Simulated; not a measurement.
# CH7OPSi: a spread of methods and bases, part 2 of 2

Gaussian basis; the settings change from run to run. Earlier steps stand in the parts before.

## 6. SPW92/def2-SVP

Set apart from the defaults: charge +1, multiplicity 2, density fitting with cc-pVTZ-jkfit, a point charge of 2.00 e beside it.

in.yaml reads:

```yaml
crystal:
  periodic: [false, false, false]
  atoms:
    - {symbol: O, position_ang: [-1.619097, 0.784607, -0.511571]}
    - {symbol: C, position_ang: [-0.546645, 1.093336, 0.363131]}
    - {symbol: Si, position_ang: [0.452483, -0.430755, 0.884316]}
    - {symbol: P, position_ang: [1.172977, -1.645512, -0.878155]}
    - {symbol: H, position_ang: [-1.259574, 0.330930, -1.279305]}
    - {symbol: H, position_ang: [0.124227, 1.851169, -0.067055]}
    - {symbol: H, position_ang: [-0.993606, 1.544921, 1.253718]}
    - {symbol: H, position_ang: [1.652519, -0.005728, 1.657165]}
    - {symbol: H, position_ang: [-0.371491, -1.342459, 1.721380]}
    - {symbol: H, position_ang: [-0.112327, -1.726811, -1.482740]}
    - {symbol: H, position_ang: [1.565933, -0.510597, -1.640186]}
basis:
  gaussian: {orbitals: def2-SVP, fitting: {mean_field: cc-pVTZ-jkfit}, point_charges: [{charge: 2.00, position_ang: [4.371, -0.180, 0.354]}]}
total_charge: 1
magnetization: {spin_polarized: true, initial_magnetization: 1}
hamiltonian: {xc: {name: SPW92}}
```

The run is started by

```sh
dft run in.yaml --threads 4 --pin off --events-out ev --progress --plain --max-ram 10444MiB
```

Log:

```text
Functional definition: SPW92
  name "SPW92"
  cite "Dirac, Proc. Camb. Phil. Soc. 26, 376 (1930) doi:10.1017/S0305004100016108"
  cite "Slater, Phys. Rev. 81, 385 (1951) doi:10.1103/PhysRev.81.385"
  cite "Perdew & Wang, Phys. Rev. B 45, 13244 (1992) doi:10.1103/PhysRevB.45.13244"
  exchange = slater_x
  correlation = pw_c
610 factors; integrals over basis functions are off by at most 1.2e-1 eV
mean field evaluation 1: about -20233.6007 eV, gradient 5.5e1 eV
mean field evaluation 2: about -19976.2076 eV, gradient 1.7e2 eV
mean field evaluation 4: about -20239.9398 eV, gradient 4.5e1 eV
mean field evaluation 8: about -20249.7164 eV, gradient 1.1e0 eV
mean field evaluation 16: about -20249.7263 eV, gradient 3.4e-4 eV
mean field evaluation 32: about -20249.6542 eV, gradient 8.7e-1 eV
mean field -20249.72631390 eV, -744.1637162785 hartree, gradient 2.3e-5 eV, S^2 0.751252; 2 other end points of the search recorded, 0 dependent functions left out
reference -20249.72634557 eV, -744.1637174421 hartree; 25, 24 occupied and 74, 75 virtual orbitals, 610 factors
Total energy: -20249.72634557 eV, -744.1637174421 hartree
```

It took 0.6 s on 4 threads of INTEL XEON PLATINUM 8581C at 2.10GHz, shared host.

⟨S²⟩ 0.751.

## 7. CAM-B3LYP/def2-mTZVPP

Set apart from the defaults: a grid of angular degree 47, D4 dispersion.

in.yaml: that of step 6 with these lines changed.

```diff
@@ -15,5 +15,4 @@
 basis:
-  gaussian: {orbitals: def2-SVP, fitting: {mean_field: cc-pVTZ-jkfit}, point_charges: [{charge: 2.00, position_ang: [4.371, -0.180, 0.354]}]}
-total_charge: 1
-magnetization: {spin_polarized: true, initial_magnetization: 1}
-hamiltonian: {xc: {name: SPW92}}
+  gaussian: {orbitals: def2-mTZVPP, final_grid: {core_spheres: 20, valence_spheres: 16, degree: 47}}
+hamiltonian: {xc: {name: CAM-B3LYP}, dispersion: d4}
+output: {forces: true}
```

The command is unchanged.

Log, cut to the lines that bear on the results:

```text
Functional definition: CAM-B3LYP
  name "CAM-B3LYP"
  cite "Yanai, Tew & Handy, Chem. Phys. Lett. 393, 51 (2004) doi:10.1016/j.cplett.2004.06.011"
  cite "Iikura, Tsuneda, Yanai & Hirao, J. Chem. Phys. 115, 3540 (2001) doi:10.1063/1.1383587"
  cite "Becke, Phys. Rev. A 38, 3098 (1988) doi:10.1103/PhysRevA.38.3098"
  cite "Lee, Yang & Parr, Phys. Rev. B 37, 785 (1988) doi:10.1103/PhysRevB.37.785"
  cite "Vosko, Wilk & Nusair, Can. J. Phys. 58, 1200 (1980) doi:10.1139/p80-159"
[...]
  # Exact exchange under (alpha + beta erf(omega r))/r, Becke's under what is left of 1/r.
[...]
1237 factors; integrals over basis functions are off by at most 1.2e-3 eV
433 factors; integrals over basis functions are off by at most 7.9e-6 eV
[...]
mean field -20364.66507303 eV, -748.3876377682 hartree, gradient 2.3e-5 eV, S^2 0.000000; 0 other end points of the search recorded, 0 dependent functions left out
[...]
Atom 1 at    -0.546645     1.093336     0.363131 Å, force     0.290058     0.097962     0.269282 eV/Å
Atom 2 at     0.452483    -0.430755     0.884316 Å, force     0.024121    -0.093595     0.240356 eV/Å
Atom 3 at     1.172977    -1.645512    -0.878155 Å, force    -0.085551     0.117285    -0.132916 eV/Å
Atom 4 at    -1.259574     0.330930    -1.279305 Å, force    -0.063705    -0.018234    -0.091425 eV/Å
Atom 5 at     0.124227     1.851169    -0.067055 Å, force    -0.087283    -0.023000    -0.001718 eV/Å
Atom 6 at    -0.993606     1.544921     1.253718 Å, force     0.006115    -0.003599    -0.051810 eV/Å
Atom 7 at     1.652519    -0.005728     1.657165 Å, force    -0.136268    -0.025040    -0.071779 eV/Å
Atom 8 at    -0.371491    -1.342459     1.721380 Å, force     0.084886     0.111945    -0.074724 eV/Å
Atom 9 at    -0.112327    -1.726811    -1.482740 Å, force     0.081523    -0.028129     0.023898 eV/Å
Atom 10 at     1.565933    -0.510597    -1.640186 Å, force     0.006653    -0.088766     0.028794 eV/Å
Dipole moment:     0.191670     0.124395    -0.041723 e Å
```

It took 2 s on 4 threads of INTEL XEON PLATINUM 8581C at 2.10GHz, shared host.

Largest force 0.408 eV/Å, dipole 1.12 D.

## 8. SVWN5/def2-TZVP

This run has density fitting with def2-universal-jkfit, relativity set to scalar.

in.yaml: that of step 7 with these lines changed.

```diff
@@ -15,4 +15,4 @@
 basis:
-  gaussian: {orbitals: def2-mTZVPP, final_grid: {core_spheres: 20, valence_spheres: 16, degree: 47}}
-hamiltonian: {xc: {name: CAM-B3LYP}, dispersion: d4}
+  gaussian: {orbitals: def2-TZVP, fitting: {mean_field: def2-universal-jkfit}}
+hamiltonian: {xc: {name: SVWN5}, pseudopotentials: {relativity: scalar}}
 output: {forces: true}
```

The command is unchanged.

Log, cut to the lines that bear on the results:

```text
Functional definition: SVWN5
  name "SVWN5"
  cite "Dirac, Proc. Camb. Phil. Soc. 26, 376 (1930) doi:10.1017/S0305004100016108"
  cite "Slater, Phys. Rev. 81, 385 (1951) doi:10.1103/PhysRev.81.385"
  cite "Vosko, Wilk & Nusair, Can. J. Phys. 58, 1200 (1980) doi:10.1139/p80-159"
[...]
534 factors; integrals over basis functions are off by at most 8.8e-1 eV
[...]
mean field -20311.19518387 eV, -746.4226555846 hartree, gradient 2.1e-5 eV, S^2 0.000000; 0 other end points of the search recorded, 0 dependent functions left out
[...]
reference -20311.19522424 eV, -746.4226570681 hartree; 25, 25 occupied and 153, 153 virtual orbitals, 534 factors
Total energy: -20311.19522424 eV, -746.4226570681 hartree
Relativity: scalar
Atom 0 at    -1.619097     0.784607    -0.511571 Å, force    -0.085038     0.329674     0.703947 eV/Å
Atom 1 at    -0.546645     1.093336     0.363131 Å, force    -0.163687    -0.484414    -0.243413 eV/Å
Atom 2 at     0.452483    -0.430755     0.884316 Å, force    -0.123008     0.167496    -0.362238 eV/Å
Atom 3 at     1.172977    -1.645512    -0.878155 Å, force     0.122730    -0.128531     0.356379 eV/Å
Atom 4 at    -1.259574     0.330930    -1.279305 Å, force     0.293453    -0.371944    -0.556439 eV/Å
Atom 5 at     0.124227     1.851169    -0.067055 Å, force     0.231136     0.205618    -0.107148 eV/Å
Atom 6 at    -0.993606     1.544921     1.253718 Å, force    -0.125158     0.114197     0.269180 eV/Å
Atom 7 at     1.652519    -0.005728     1.657165 Å, force     0.132712     0.028416     0.066078 eV/Å
Atom 8 at    -0.371491    -1.342459     1.721380 Å, force    -0.081115    -0.102011     0.067584 eV/Å
Atom 9 at    -0.112327    -1.726811    -1.482740 Å, force    -0.217595     0.051689    -0.088870 eV/Å
Atom 10 at     1.565933    -0.510597    -1.640186 Å, force     0.015569     0.189810    -0.105061 eV/Å
Dipole moment:     0.169783     0.120929    -0.082288 e Å
```

Run time: 0.7 s. Hardware: 4 threads of INTEL XEON PLATINUM 8581C at 2.10GHz, shared host.

Largest force 0.782 eV/Å, dipole 1.08 D.

## 9. B97M-V/6-31G

Options: a point charge of 2.00 e beside it.

in.yaml: that of step 8 with these lines changed.

```diff
@@ -15,4 +15,3 @@
 basis:
-  gaussian: {orbitals: def2-TZVP, fitting: {mean_field: def2-universal-jkfit}}
-hamiltonian: {xc: {name: SVWN5}, pseudopotentials: {relativity: scalar}}
-output: {forces: true}
+  gaussian: {orbitals: 6-31G, point_charges: [{charge: 2.00, position_ang: [5.356, -0.313, -0.265]}]}
+hamiltonian: {xc: {name: B97M-V}}
```

Same command.

Log, cut to the lines that bear on the results:

```text
Functional definition: B97M-V
  name "B97M-V"
  cite "Mardirossian & Head-Gordon, J. Chem. Phys. 142, 074111 (2015) doi:10.1063/1.4907719"
  cite "Becke, J. Chem. Phys. 107, 8554 (1997) doi:10.1063/1.475007"
  cite "Vydrov & Van Voorhis, J. Chem. Phys. 133, 244103 (2010) doi:10.1063/1.3521275"
  # Of w^i u^j: cxij and so on, Table III.
[...]
  gx(w, u) = cx00 + cx01*u + cx02*u^2 + (cx10 + cx11*u)*w
  gss(w, u) = css00 + css02*u^2 + css10*w + (css32*w^3 + css42*w^4)*u^2
  gos(w, u) = cos00 + cos01*u + cos03*u^3 + cos10*w + cos32*w^3*u^2
[...]
      + integral(e_c_pw_mod_opposite_spin*gos(b97_w_opposite, b97_u_opposite)) + vv10(b, c)
706 factors; integrals over basis functions are off by at most 2.3e-4 eV
[...]
mean field -20355.68282134 eV, -748.0575461068 hartree, gradient 6.6e-5 eV, S^2 0.000000; 0 other end points of the search recorded, 0 dependent functions left out
reference -20355.68286937 eV, -748.0575478721 hartree; 25, 25 occupied and 33, 33 virtual orbitals, 706 factors
Total energy: -20355.68286937 eV, -748.0575478721 hartree
```

It took 1.2 s on 4 threads of INTEL XEON PLATINUM 8581C at 2.10GHz, shared host.

## 10. PBE/6-31G

Set apart from the defaults: density fitting with def2-universal-jkfit.

in.yaml: that of step 9 with these lines changed.

```diff
@@ -15,3 +15,3 @@
 basis:
-  gaussian: {orbitals: 6-31G, point_charges: [{charge: 2.00, position_ang: [5.356, -0.313, -0.265]}]}
-hamiltonian: {xc: {name: B97M-V}}
+  gaussian: {orbitals: 6-31G, fitting: {mean_field: def2-universal-jkfit}}
+hamiltonian: {xc: {name: PBE}}
```

Same command.

Log:

```text
Functional definition: PBE
  name "PBE"
  cite "Perdew, Burke & Ernzerhof, Phys. Rev. Lett. 77, 3865 (1996) doi:10.1103/PhysRevLett.77.3865"
  parent pbe
  parameter kappa = 0.804
  parameter beta = 0.06672455060314922
  exchange = pbe_x(kappa = kappa, mu = beta*pi^2/3)
  correlation = pbe_c(beta = beta)
534 factors; integrals over basis functions are off by at most 8.2e-2 eV
mean field evaluation 1: about -20342.5980 eV, gradient 4.9e1 eV
mean field evaluation 2: about -20326.9469 eV, gradient 9.8e1 eV
mean field evaluation 4: about -20347.8742 eV, gradient 6.7e0 eV
mean field evaluation 8: about -20347.9800 eV, gradient 8.8e-2 eV
mean field -20347.98002528 eV, -747.7744735727 hartree, gradient 2.6e-5 eV, S^2 0.000000; 0 other end points of the search recorded, 0 dependent functions left out
reference -20347.98005788 eV, -747.7744747709 hartree; 25, 25 occupied and 33, 33 virtual orbitals, 534 factors
Total energy: -20347.98005788 eV, -747.7744747709 hartree
```

Wall time 0.35 s (4 threads of INTEL XEON PLATINUM 8581C at 2.10GHz, shared host).

## 11. All runs side by side

```csv
level,charge,multiplicity,geometry,functions,energy (eV),time
PBE0/def2-mTZVP,0,1,"shaken, point charge",108,-20353.720,0.7 s
B2GP-PLYP/def2-SVPD,0,1,scaled,147,-20340.861,4.3 s
RPBE/def2-TZVP,0,1,relaxed,178,-20364.500,1.1 s
PBEsol/cc-pVTZ,0,3,scaled,226,-20305.325,2.3 s
SPW92/def2-SVP,1,2,"relaxed, point charge",99,-20249.726,0.6 s
CAM-B3LYP/def2-mTZVPP,0,1,relaxed,132,-20364.871,2 s
SVWN5/def2-TZVP,0,1,relaxed,178,-20311.195,0.7 s
B97M-V/6-31G,0,1,"relaxed, point charge",58,-20355.683,1.2 s
PBE/6-31G,0,1,relaxed,58,-20347.980,0.35 s
```

## 12. Results

This closing draws on all 2 parts.

| quantity | value |
| --- | --- |
| runs | 9 |
| quickest | PBE/6-31G, 0.35 s |
| slowest | B2GP-PLYP/def2-SVPD, 4.3 s |
| spread of total energies, same state and geometry | 53.7 eV |
| dipole, same state and geometry | 1.00 to 1.12 D |

What this shows: Run time spans a factor of 12, from PBE/6-31G to B2GP-PLYP/def2-SVPD. The jobs differ in tasks and options as well as level. The totals spread over 54 eV; they can't be compared across methods or bases. Some of these runs are scalar-relativistic and others not, which shifts the totals of all-electron atoms past neon by several eV an atom and more; core potentials, where a basis has them, take the core out of the total altogether. At the PBE0-D4/def2-TZVP geometry and in the same state, the sound runs without point charges leave forces up to 0.92 eV/Å (RPBE/def2-TZVP), against 4.1 eV/Å where the atoms were moved. At that geometry and state the dipole changes by 11 % between the lowest and highest value.

Hardware used for the timed runs behind this: 4 threads of Intel Xeon Platinum 8581C. The machines were shared, and the program was a development build.
